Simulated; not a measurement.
# PbSe (Pm-3m): charge-density difference against the sublattices

A script is to give a charge-density difference against the sublattices; the system is PbSe (Pm-3m).

All numbers are computed with an electronic-structure code through its Python package. Level of theory: DFT PBEsol, plane waves, PAW.

## 1. Starting point

Symmetry: Pm-3m, No. 221, cubic system. The conventional cell has a = 3.784 Å, b = 3.784 Å, c = 3.784 Å, α = 90.00°, β = 90.00°, γ = 90.00°. Pb (site symmetry m-3m) has 8 Se at 3.28 Å as nearest neighbours. Around Se (site symmetry m-3m) lie 8 Pb at 3.28 Å.

No structure file is read: the coordinates are typed or built in the script.

## 2. The script

drho_pbse.py

```python
"""Density of PbSe less that of its sublattices."""

import dft as az
import numpy as np

VECTORS = np.array([
    [3.78432, 0.0, 0.0],
    [0.0, 3.78432, 0.0],
    [0.0, 0.0, 3.78432],
])
SITES = [
    ("Pb", (0.0, 0.0, 0.0)),
    ("Se", (0.5, 0.5, 0.5)),
]


def on_lattice(cell):
    crystal = az.Crystal(lattice=az.Lattice.of(cell))
    for symbol, position in SITES:
        crystal = crystal.atom(symbol, position)
    return crystal

# same cell, cutoff and mesh for the crystal and its parts
def solve(crystal):
    return (
        crystal.calculation()
        .occupations("cold", width=50 * az.meV)
        .functional("pbesol")
        .basis(460, grid_basis="typed")
        .kpoints(6, 6, 6)
        .density()
        .run(threads=1)
    )


whole = solve(on_lattice(VECTORS))
difference = whole.density().channels[0].density_e_per_ang3.copy()
binding = whole.report["free_energy_ev"]
for element in ["Pb", "Se"]:
    part = az.Crystal(lattice=az.Lattice.of(VECTORS))
    for symbol, position in SITES:
        if symbol == element:
            part = part.atom(symbol, position)
    alone = solve(part)
    difference -= alone.density().channels[0].density_e_per_ang3
    binding -= alone.report["free_energy_ev"]
    print(f"{element} sublattice: {alone.report['n_electrons']:g} electrons, {alone.report['n_iterations']} iterations")

voxel = abs(np.linalg.det(VECTORS)) / difference.size
print(f"energy of the crystal less its unpolarised sublattices: {binding / len(SITES):.4f} eV/atom")
print(f"net charge of the difference {difference.sum() * voxel:.5f} e, charge rearranged {0.5 * np.abs(difference).sum() * voxel:.3f} e")
print(f"extremes {difference.min():.4f} and {difference.max():.4f} e/A^3")
for (symbol, position) in SITES:
    index = tuple(int(round(p * n)) % n for p, n in zip(position, difference.shape))
    print(f"  change of the pseudo-density at the grid point nearest {symbol}: {difference[index]:+.4f} e/A^3")
```

## 3. The calls as engine input

The engine receives this input (first run):

```yaml
crystal:
  lattice:
    - [3.78432, 0.0, 0.0]
    - [0.0, 3.78432, 0.0]
    - [0.0, 0.0, 3.78432]
  atoms:
    - { symbol: Pb, position: [0.0, 0.0, 0.0] }
    - { symbol: Se, position: [0.5, 0.5, 0.5] }
basis:
  ecutwfc: 460.0
  fft_grid_basis: typed
kpoints:
  mp_grid:
    grid: [6, 6, 6]
hamiltonian:
  xc: pbesol
scf:
  occupations:
    method: cold
    width: 0.05
output:
  write_density: true
```

## 4. Launch

Launch:

```console
> python drho_pbse.py
```

Output:

```text
Pb sublattice: 14 electrons, 5 iterations
Se sublattice: 16 electrons, 6 iterations
energy of the crystal less its unpolarised sublattices: -1.8789 eV/atom
net charge of the difference -0.00000 e, charge rearranged 0.386 e
extremes -0.0586 and 0.0437 e/A^3
  change of the pseudo-density at the grid point nearest Pb: -0.0586 e/A^3
  change of the pseudo-density at the grid point nearest Se: -0.0561 e/A^3
```

Run time: 3.6 s. Hardware: 1 thread of Arm Neoverse V2, shared host; peak memory 0.37 GiB.

## 5. What changed from run to run

The engine's inputs for the other runs:

Run 2, against run 1:

```diff
@@ -8 +7,0 @@
-    - { symbol: Se, position: [0.5, 0.5, 0.5] }
```

Run 3, against run 1:

```diff
@@ -7 +6,0 @@
-    - { symbol: Pb, position: [0.0, 0.0, 0.0] }
```

## 6. Run by run

From the records of these 3 runs:

```
run          system  energy (eV/atom)  volume (Å³/atom)  SCF cycles  CPU time (s)
  1  PbSe (2 atoms)        -8589.8809             27.10           8           1.4
  2     Pb (1 atom)       -11754.0067             54.20           5          0.63
  3     Se (1 atom)        -5421.9972             54.20           6          0.76
```

Energies are free energies F = E - TS of the smeared occupations. Totals carry meaning only in balanced differences at one level of theory.

## 7. What came out

| quantity | value |
| --- | --- |
| crystal less its sublattices | -1.8789 eV/atom |
| runs compared | 3 |

**Reading.** All 3 runs converged, in 5 to 8 cycles. What to keep in mind:
- The mesh is modest for a metal, so energies can be off by several to tens of meV an atom and pressures by half a GPa or more; differences at equal mesh fare better.
- Spin-orbit coupling, which matters for elements this heavy, is left out.
- The fields are valence quantities on the plane-wave grid; their values near the nuclei depend on the potentials.
- The structure comes from a database of computed cells and needn't be a stable or known phase.
- Charge moved counts every rearrangement, bonding and polarisation too, and is no transfer between atoms; the bare sublattices are artificial references.
